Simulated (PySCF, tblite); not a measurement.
# C₆H₁₈Ge₃Se₃: geometry, infrared bands, NMR shifts and electronic excitations

What infrared bands, NMR shifts and electronic excitations should C₆H₁₈Ge₃Se₃ (`[CH3][Ge]1([CH3])[Se][Ge]([CH3])([CH3])[Se][Ge]([CH3])([CH3])[Se]1`) show?

Computed with tblite 0.8.0 and PySCF 2.14.0, with density-fitted response routines of our own, on a single molecule in the gas phase. Atoms count from 0, in the outputs and in this text.

**Experimental background.**

From U. Herzog, Habilitationsschrift, TU Bergakademie Freiberg, 2002/2003, for a solution: 77Se shift of Se3, Se7, Se11 against Me2Se -182 ppm.

How close the calculation comes is told below.

## (1) The starting structure

30 atoms, charge 0, multiplicity 1; geometry from: force field or distance geometry start.

Bonds of the start (Å): C0–Ge1 1.98, Ge1–C2 2.01, Ge1–Se3 2.40, Se3–Ge4 2.39, Ge4–C5 2.01, Ge4–C6 1.98, Ge4–Se7 2.40, Se7–Ge8 2.41, Ge8–C9 1.99, Ge8–C10 2.01, Ge8–Se11 2.41, Se11–Ge1 2.39, C0–H12 1.10, C0–H13 1.09, C0–H14 1.08, C2–H15 1.09, C2–H16 1.10, C2–H17 1.09, C5–H18 1.08, C5–H19 1.09, C5–H20 1.10, C6–H21 1.08, C6–H22 1.09, C6–H23 1.09, C9–H24 1.09, C9–H25 1.08, C9–H26 1.09, C10–H27 1.09, C10–H28 1.08, C10–H29 1.09.

## (2) Relaxing the molecule with GFN2-xTB

What the job is given:

```
{"job": {"kind": "relax", "xc": "GFN2-xTB", "basis": "xTB"}, "charge": 0, "multiplicity": 1}
C     -1.961100    -2.992400    -2.023800
Ge    -1.178900    -1.770600    -0.675100
C     -2.124300    -1.850500     1.092300
Se     1.084000    -2.520900    -0.376400
Ge     2.172200    -0.498400     0.301100
C      2.614900     0.572200    -1.340900
C      3.806400    -1.037700     1.287300
Se     0.873300     0.841300     1.812800
Ge    -0.770800     1.781200     0.328500
C     -0.056300     3.482100    -0.428000
C     -2.413200     2.096800     1.437700
Se    -1.370700     0.434900    -1.578100
H     -2.997100    -2.693000    -2.226800
H     -1.388700    -2.954600    -2.945100
H     -1.964300    -3.998000    -1.641100
H     -1.626700    -1.251400     1.855900
H     -3.145700    -1.472000     0.967100
H     -2.169800    -2.885700     1.421100
H      1.725200     0.845600    -1.889000
H      3.270500    -0.021000    -1.970600
H      3.141600     1.482300    -1.035300
H      4.303600    -1.843500     0.762000
H      4.487000    -0.186900     1.383400
H      3.543700    -1.390300     2.288200
H      0.115500     4.197800     0.375800
H      0.876900     3.313100    -0.946600
H     -0.769900     3.902600    -1.131000
H     -2.351200     3.093500     1.876100
H     -3.297900     2.036300     0.817300
H     -2.482300     1.373100     2.250700
```

Started as:

```
$ OMP_NUM_THREADS=2 python probes_run.py task.json out
```

The driver reads the jobs from task.json and runs them one after another.

Standard output:

```text
step      E/eV     max force
  0   -1020.50751    0.569
  1   -1020.52049    0.148
  2   -1020.52204    0.096
  3   -1020.52341    0.054
  4   -1020.52379    0.038
  5   -1020.52410    0.037
  6   -1020.52423    0.026
  7   -1020.52433    0.018
  8   -1020.52440    0.017
  9   -1020.52449    0.019
 10   -1020.52460    0.025
 11   -1020.52472    0.025
 12   -1020.52480    0.017
 13   -1020.52486    0.017
 14   -1020.52491    0.016
 15   -1020.52498    0.020
 16   -1020.52505    0.020
 17   -1020.52513    0.020
 18   -1020.52520    0.018
 19   -1020.52528    0.023
 20   -1020.52537    0.025
 21   -1020.52545    0.023
 22   -1020.52553    0.023
 23   -1020.52560    0.017
 24   -1020.52567    0.016
 25   -1020.52573    0.021
 26   -1020.52581    0.030
 27   -1020.52590    0.031
 28   -1020.52601    0.026
 29   -1020.52613    0.023
 30   -1020.52624    0.027
 31   -1020.52638    0.033
 32   -1020.52653    0.030
 33   -1020.52667    0.023
 34   -1020.52676    0.021
 35   -1020.52682    0.020
 36   -1020.52688    0.023
 37   -1020.52697    0.027
 38   -1020.52709    0.038
 39   -1020.52724    0.040
 40   -1020.52739    0.028
 41   -1020.52750    0.021
 42   -1020.52758    0.018
 43   -1020.52766    0.021
 44   -1020.52775    0.025
 45   -1020.52788    0.025
 46   -1020.52802    0.027
 47   -1020.52813    0.017
 48   -1020.52820    0.017
 49   -1020.52827    0.018
 50   -1020.52835    0.024
 51   -1020.52844    0.024
 52   -1020.52852    0.022
 53   -1020.52861    0.022
 54   -1020.52874    0.022
 55   -1020.52895    0.034
 56   -1020.52919    0.031
 57   -1020.52942    0.040
 58   -1020.52959    0.045
 59   -1020.52977    0.041
 60   -1020.53000    0.044
 61   -1020.53040    0.055
 62   -1020.53059    0.034
 63   -1020.53075    0.031
 64   -1020.53089    0.023
 65   -1020.53096    0.019
 66   -1020.53101    0.019
 67   -1020.53105    0.018
 68   -1020.53110    0.018
 69   -1020.53116    0.019
 70   -1020.53122    0.020
 71   -1020.53130    0.017
 72   -1020.53137    0.017
 73   -1020.53143    0.017
 74   -1020.53148    0.017
 75   -1020.53154    0.015
 76   -1020.53159    0.013
 77   -1020.53162    0.014
 78   -1020.53165    0.012
 79   -1020.53169    0.014
 80   -1020.53173    0.015
 81   -1020.53177    0.011
 82   -1020.53179    0.011
 83   -1020.53182    0.010
 84   -1020.53186    0.015
 85   -1020.53196    0.025
 86   -1020.53204    0.028
 87   -1020.53212    0.022
 88   -1020.53217    0.016
 89   -1020.53221    0.016
 90   -1020.53224    0.017
 91   -1020.53228    0.020
 92   -1020.53233    0.017
 93   -1020.53237    0.015
 94   -1020.53241    0.014
 95   -1020.53244    0.017
 96   -1020.53249    0.021
 97   -1020.53254    0.020
 98   -1020.53261    0.017
 99   -1020.53267    0.014
100   -1020.53271    0.013
101   -1020.53274    0.015
102   -1020.53278    0.013
103   -1020.53281    0.011
104   -1020.53283    0.012
105   -1020.53286    0.014
106   -1020.53289    0.016
107   -1020.53292    0.013
108   -1020.53295    0.009
```

Step by step: (not every step is listed)

```tsv
step	energy from step 0 (eV)	largest force (eV/Å)
0	0.0000	0.5693
1	-0.0130	0.1476
2	-0.0145	0.0959
3	-0.0159	0.0537
4	-0.0163	0.0380
5	-0.0166	0.0373
6	-0.0167	0.0260
7	-0.0168	0.0184
8	-0.0169	0.0175
17	-0.0176	0.0199
26	-0.0183	0.0297
35	-0.0193	0.0199
44	-0.0202	0.0249
53	-0.0211	0.0217
62	-0.0231	0.0339
71	-0.0238	0.0168
80	-0.0242	0.0147
89	-0.0247	0.0164
98	-0.0251	0.0166
103	-0.0253	0.0114
104	-0.0253	0.0123
105	-0.0254	0.0137
106	-0.0254	0.0156
107	-0.0254	0.0135
108	-0.0254	0.0090
```

Distances of close pairs at the start and the end, largest changes first:

```tsv
bond	before (Å)	after (Å)	change (Å)
C0–H12	1.097	1.086	-0.012
Ge1–Se11	2.391	2.402	+0.011
Ge8–C10	2.007	1.997	-0.010
C2–H16	1.096	1.086	-0.010
C0–H14	1.076	1.086	+0.010
C0–Ge1	1.981	1.989	+0.009
C5–H20	1.095	1.086	-0.009
Ge4–C5	2.010	2.001	-0.008
```

The next job starts from the end point, and lists it.

## (3) Vibrational analysis with GFN2-xTB

What the job is given:

```
{"job": {"kind": "ir", "xc": "GFN2-xTB", "basis": "xTB"}, "charge": 0, "multiplicity": 1}
C     -2.014700    -3.010585    -1.993160
Ge    -1.163088    -1.784145    -0.678485
C     -2.061553    -1.849833     1.108619
Se     1.106727    -2.519933    -0.431621
Ge     2.173757    -0.496010     0.293425
C      2.649464     0.595760    -1.314820
C      3.774177    -1.054593     1.335026
Se     0.849361     0.835634     1.793055
Ge    -0.776786     1.782802     0.290237
C     -0.072518     3.490201    -0.468459
C     -2.406766     2.114535     1.394400
Se    -1.375782     0.422807    -1.602701
H     -3.091283    -2.870552    -1.981068
H     -1.646160    -2.813850    -2.995581
H     -1.784645    -4.038233    -1.728333
H     -1.517668    -1.265100     1.846516
H     -3.072759    -1.463521     1.016783
H     -2.101256    -2.882868     1.441017
H      1.768372     0.825641    -1.909179
H      3.345864     0.029287    -1.925800
H      3.121019     1.521153    -0.995839
H      4.339039    -1.785262     0.764037
H      4.403332    -0.192763     1.535042
H      3.478459    -1.500388     2.280161
H      0.214518     4.150026     0.344974
H      0.787299     3.322666    -1.110044
H     -0.856711     3.963796    -1.051554
H     -2.189447     2.893652     2.118945
H     -3.214654     2.444377     0.747716
H     -2.719671     1.220971     1.926196
```

Standard output:

```text
mode    cm-1     km/mol
  1      32.8      1.37
  2      43.7      2.25
  3      50.4      0.36
  4      55.1      0.54
  5      67.3      0.23
  6      68.7      0.06
  7      71.9      0.85
  8      76.1      0.10
  9      78.9      3.68
 10      95.5      0.61
 11     106.3      0.02
 12     106.9      0.85
 13     109.3      0.08
 14     117.9      0.21
 15     120.1      0.11
 16     122.4      4.50
 17     123.8      1.30
 18     126.0      1.91
 19     137.1      5.90
 20     139.1      3.41
 21     143.6      4.66
 22     153.2      0.96
 23     156.7      0.95
 24     164.0      0.17
 25     202.1      3.86
 26     203.8      0.82
 27     210.3     10.59
 28     214.5     30.50
 29     250.2     68.70
 30     251.1     77.34
 31     519.3      0.50
 32     522.2     53.66
 33     522.4     34.87
 34     555.2     35.69
 35     560.9     17.78
 36     562.0     64.11
 37     713.6     12.96
 38     721.2      6.07
 39     722.5     21.91
 40     733.0      0.28
 41     735.6      1.05
 42     737.7      1.52
 43     740.5      0.50
 44     765.9    305.10
 45     767.0    322.81
 46     787.6    101.04
 47     788.6    223.62
 48     790.2      0.64
 49    1280.9      3.62
 50    1281.5      2.04
 51    1283.4      9.83
 52    1286.8      6.35
 53    1290.1      7.89
 54    1290.4     15.22
 55    1431.2      0.59
 56    1431.5      0.45
 57    1433.6      1.19
 58    1434.4      2.07
 59    1436.6      0.21
 60    1437.3      5.01
 61    1438.7      0.37
 62    1439.2      0.39
 63    1440.0      0.43
 64    1442.6      0.78
 65    1443.2      0.20
 66    1443.9      0.43
 67    3002.7      5.84
 68    3003.9      6.94
 69    3013.4      6.56
 70    3014.4      4.23
 71    3015.0      2.86
 72    3016.3      0.64
 73    3017.5      2.66
 74    3018.0      0.14
 75    3022.3      3.00
 76    3022.6      3.04
 77    3023.1      0.92
 78    3023.7      8.97
 79    3024.4     11.95
 80    3024.8      9.08
 81    3024.9     39.57
 82    3025.7     53.17
 83    3026.0     56.47
 84    3027.0     13.45
```

The strongest bands and the atoms that carry them (share of the mass-weighted mode):

```tsv
cm⁻¹	km/mol	atoms
250	68.7	Ge8 41 %, Se7 15 %, Ge4 14 %, Se11 14 %
251	77.3	Ge1 35 %, Ge4 25 %, Se3 18 %
562	64.1	C0 19 %, C6 17 %
766	305.1	H28 13 %, H24 12 %, H27 10 %
767	322.8	H14 14 %
788	101.0	H29 21 %, H25 21 %
789	223.6	H18 12 %, H15 12 %, H23 11 %, H13 11 %
3026	56.5	H21 30 %, H22 27 %
```

## (4) Relaxing the molecule at PBE0-D3(BJ)/def2-SVP

What the job is given:

```
{"job": {"xc": "PBE0", "basis": "def2-SVP", "d3": "d3bj", "grid": 1, "shake": 0.01, "kind": "geom"}, "charge": 0, "multiplicity": 1}
C     -1.994290    -3.036140    -1.988980
Ge    -1.168770    -1.788670    -0.680640
C     -2.081750    -1.852150     1.099970
Se     1.139960    -2.517680    -0.435150
Ge     2.170940    -0.502690     0.282870
C      2.645560     0.600580    -1.317210
C      3.783750    -1.056590     1.335270
Se     0.864820     0.841090     1.788000
Ge    -0.778610     1.788210     0.309590
C     -0.075210     3.487770    -0.458440
C     -2.415630     2.111620     1.403230
Se    -1.369980     0.423720    -1.596000
H     -3.119560    -2.860340    -1.990660
H     -1.662850    -2.811090    -2.988580
H     -1.789090    -4.049000    -1.728070
H     -1.518200    -1.251040     1.853990
H     -3.070820    -1.452400     1.014730
H     -2.110510    -2.877030     1.446840
H      1.766220     0.817810    -1.906890
H      3.320930     0.036190    -1.920890
H      3.104630     1.521770    -1.005480
H      4.346610    -1.805600     0.754890
H      4.410430    -0.181200     1.513460
H      3.473480    -1.497110     2.274070
H      0.230420     4.138110     0.348520
H      0.776810     3.336730    -1.110260
H     -0.860430     3.946610    -1.034740
H     -2.181920     2.901190     2.130320
H     -3.211160     2.437980     0.739710
H     -2.727670     1.234670     1.911590
```

Standard output:

```text
step   0  E = -13671.67180867  max force = 0.034570
step   1  E = -13671.68614520  max force = 0.004162
step   2  E = -13671.68647169  max force = 0.001231
step   3  E = -13671.68658671  max force = 0.000977
step   4  E = -13671.68662261  max force = 0.000500
step   5  E = -13671.68665856  max force = 0.000605
step   6  E = -13671.68668972  max force = 0.001085
step   7  E = -13671.68671010  max force = 0.001110
step   8  E = -13671.68670353  max force = 0.000840
step   9  E = -13671.68671199  max force = 0.000605
step  10  E = -13671.68672409  max force = 0.000568
step  11  E = -13671.68670701  max force = 0.000549
step  12  E = -13671.68670034  max force = 0.000464
step  13  E = -13671.68670827  max force = 0.000263
step  14  E = -13671.68671400  max force = 0.000209
step  15  E = -13671.68671807  max force = 0.000200
step  16  E = -13671.68671977  max force = 0.000145
optimisation converged
```

It took 23 min on 2 threads of Intel Xeon Platinum 8488C, shared host; peak memory 4 GiB.

Along the way:

```tsv
step	energy from step 0 (eV)	largest force component (eV/Å)
0	0.0000	1.7777
1	-0.3901	0.2140
2	-0.3990	0.0633
3	-0.4021	0.0502
4	-0.4031	0.0257
5	-0.4041	0.0311
6	-0.4049	0.0558
7	-0.4055	0.0571
8	-0.4053	0.0432
9	-0.4055	0.0311
10	-0.4059	0.0292
11	-0.4054	0.0282
12	-0.4052	0.0239
13	-0.4054	0.0135
14	-0.4056	0.0107
15	-0.4057	0.0103
16	-0.4058	0.0075
```

Distances of close pairs at the start and the end, largest changes first:

```tsv
bond	before (Å)	after (Å)	change (Å)
Ge1–Se3	2.434	2.365	-0.068
Ge4–C6	2.004	1.949	-0.055
Ge1–C2	2.002	1.948	-0.054
Ge4–C5	2.001	1.948	-0.053
Ge8–Se11	2.417	2.366	-0.051
Ge8–C10	1.995	1.949	-0.046
Ge8–C9	1.993	1.950	-0.044
C0–H12	1.139	1.100	-0.039
```

The end geometry stands in the next job.

```tsv
at the end point	value
point group (found at 0.08 Å tolerance)	C1
rotational constants (GHz, main isotopes)	0.278, 0.250, 0.171
dipole moment (D)	1.29
```

## (5) Shielding tensors: PBE0/pcSseg-1

What the job is given:

```
{"job": {"kind": "nmr", "xc": "PBE0", "basis": "pcSseg-1"}, "charge": 0, "multiplicity": 1}
C     -2.130488    -2.760980    -2.041408
Ge    -1.207848    -1.681224    -0.707464
C     -2.054322    -1.816928     1.041312
Se     1.011129    -2.496986    -0.634783
Ge     2.108674    -0.559095     0.178391
C      2.591974     0.608024    -1.303901
C      3.674728    -1.201982     1.143865
Se     0.827836     0.596655     1.805288
Ge    -0.699188     1.747419     0.404078
C      0.059164     3.424811    -0.237653
C     -2.287230     2.060258     1.489768
Se    -1.250920     0.531438    -1.549408
H     -3.172431    -2.421620    -2.136508
H     -1.630886    -2.675705    -3.015893
H     -2.123266    -3.815746    -1.727706
H     -1.481547    -1.243347     1.782420
H     -3.086668    -1.440760     0.986318
H     -2.065650    -2.874746     1.343253
H      1.693709     0.868921    -1.879798
H      3.292341     0.071192    -1.960933
H      3.073293     1.519648    -0.920296
H      4.315708    -1.781062     0.462614
H      4.245065    -0.346818     1.535432
H      3.368851    -1.846559     1.979151
H      0.301809     4.069455     0.619809
H      0.973982     3.236269    -0.814856
H     -0.671247     3.939005    -0.880526
H     -2.020794     2.629851     2.392735
H     -3.016918     2.636394     0.901844
H     -2.741844     1.106331     1.788041
```

Level: GIAO PBE0/pcSseg-1 NMR shielding, non-relativistic, gas phase.

Standard output:

```text
coarse grid: 119824 points
cycle   1  E = -13671.7494872363  dE = -4.165e+00  |g| = 1.966e+00  |ddm| = 5.711e+00
cycle   2  E = -13671.6316584201  dE =  1.178e-01  |g| = 1.851e+00  |ddm| = 1.991e+00
cycle   3  E = -13672.0000320119  dE = -3.684e-01  |g| = 3.514e-01  |ddm| = 1.445e+00
cycle   4  E = -13672.0195070243  dE = -1.948e-02  |g| = 9.473e-02  |ddm| = 4.202e-01
cycle   5  E = -13672.0216484529  dE = -2.141e-03  |g| = 2.229e-02  |ddm| = 1.403e-01
cycle   6  E = -13672.0217983015  dE = -1.498e-04  |g| = 4.680e-03  |ddm| = 3.342e-02
cycle   7  E = -13672.0218035260  dE = -5.225e-06  |g| = 1.404e-03  |ddm| = 6.380e-03
final grid: 242280 points
cycle   8  E = -13672.0217744823  dE = -2.615e-08  |g| = 1.660e-03  |ddm| = 5.791e-03
cycle   9  E = -13672.0217738897  dE =  5.926e-07  |g| = 2.208e-03  |ddm| = 4.360e-03
cycle  10  E = -13672.0217751544  dE = -1.265e-06  |g| = 2.222e-04  |ddm| = 2.605e-03
cycle  11  E = -13672.0217751598  dE = -5.399e-09  |g| = 2.177e-05  |ddm| = 1.653e-04
cycle  12  E = -13672.0217751599  dE = -7.276e-11  |g| = 9.499e-06  |ddm| = 4.031e-05
converged SCF energy = -13672.0217751599

GIAO shielding tensors (ppm)
atom      isotropic    diamagn.    paramagn.     s11        s22        s33       span
  0 C      174.822     252.643     -77.821    163.350    168.927    192.189     28.839
  1 Ge    1202.271    2758.394   -1556.123   1124.627   1229.047   1253.139    128.512
  2 C      171.376     255.698     -84.322    154.685    171.913    187.531     32.846
  3 Se    1992.260    3005.420   -1013.160   1925.667   1959.243   2091.869    166.202
  4 Ge    1199.253    2758.242   -1558.989   1116.885   1223.345   1257.530    140.645
  5 C      170.680     255.597     -84.916    153.276    170.946    187.819     34.543
  6 C      174.577     252.622     -78.046    163.033    168.650    192.047     29.014
  7 Se    2051.245    3006.524    -955.279   1972.491   2001.293   2179.951    207.460
  8 Ge    1214.064    2760.083   -1546.020   1162.232   1212.047   1267.911    105.679
  9 C      171.675     253.835     -82.159    160.446    164.620    189.960     29.515
 10 C      171.545     253.853     -82.308    160.062    164.729    189.844     29.782
 11 Se    2052.153    3006.635    -954.482   1971.313   2006.711   2178.435    207.121
 12 H       30.559      29.349       1.210     24.572     27.606     39.499     14.927
 13 H       30.341      30.590      -0.249     24.981     28.063     37.978     12.998
 14 H       30.536      28.448       2.088     24.726     27.300     39.583     14.857
 15 H       28.840      35.285      -6.445     21.948     30.372     34.200     12.252
 16 H       30.721      31.578      -0.857     25.620     27.760     38.782     13.161
 17 H       30.638      30.169       0.469     25.464     26.757     39.693     14.228
 18 H       28.931      35.173      -6.242     22.252     30.709     33.832     11.580
 19 H       30.603      30.032       0.571     25.378     26.704     39.727     14.349
 20 H       30.704      31.641      -0.938     25.532     27.900     38.680     13.148
 21 H       30.544      28.496       2.048     24.692     27.344     39.597     14.905
 22 H       30.549      29.320       1.228     24.540     27.595     39.512     14.972
 23 H       30.333      30.651      -0.318     25.018     28.091     37.889     12.871
 24 H       30.548      29.682       0.865     25.394     26.655     39.594     14.199
 25 H       30.347      33.106      -2.759     24.142     30.897     36.002     11.860
 26 H       30.501      29.926       0.575     24.800     27.181     39.523     14.723
 27 H       30.491      29.870       0.620     24.802     27.093     39.577     14.774
 28 H       30.567      29.757       0.810     25.435     26.719     39.547     14.111
 29 H       30.341      33.170      -2.829     24.078     31.006     35.940     11.861
```

Wall time 3 min (2 threads of Intel Xeon Platinum 8488C, shared host); peak memory 4.4 GiB.

Shifts follow as δ = σ(reference) − σ, with reference shieldings (ppm) from runs at the same level and on the same kind of geometry: 1H TMS 31.27, 13C TMS 184.4, 77Se Me2Se 1770, 73Ge GeMe4 1330. The references are single molecules in the gas phase. Atoms listed in one row are averaged.

```tsv
atoms	environment	σ (ppm)	δ (ppm)	measured
C0, C2, C5, C6, C9, C10	methyl carbon bonded to Ge	172.4	12.0	–
H12, H13, H14, H15, H16 and 13 more	hydrogen on a methyl carbon bonded to Ge	30.34	0.93	–
Ge1, Ge4, Ge8	germanium bonded to 2 C, 2 Se, in a 6-membered ring	1205	125	–
Se3, Se7, Se11	selenium bonded to 2 Ge, in a 6-membered ring	2032	-262	-182
```

Measured values: solution; U. Herzog, Habilitationsschrift, TU Bergakademie Freiberg, 2002/2003, against Me2Se.

Charges from the same density, by scheme (e):

```tsv
atoms	Mulliken	IAO	Hirshfeld	ESP fit
C0, C2, C5, C6, C9, C10	-0.51	-0.67	-0.21	-0.67
Ge1, Ge4, Ge8	0.63	0.74	0.33	0.62
Se3, Se7, Se11	-0.51	-0.35	-0.16	-0.35
```

Mayer bond orders: C0–Ge1 1.07, Ge1–C2 1.03, Ge1–Se3 0.93, Se3–Ge4 0.92, Ge4–C5 1.03, Ge4–C6 1.07, Ge4–Se7 0.92, Se7–Ge8 0.93, Ge8–C9 1.05, Ge8–C10 1.05, Ge8–Se11 0.93, Se11–Ge1 0.92.

Ring of atoms Ge1, Se3, Ge4, Se7, Ge8, Se11: NICS(0) -3.6, NICS(1) -2.4, NICS(1)zz 5.2 ppm (means of both faces). The ring holds saturated atoms, so no π current runs round it: these values come from its σ bonds, any local π bonds and neighbouring rings, and say nothing of aromaticity.

(Part 1 of 2 ends here.)
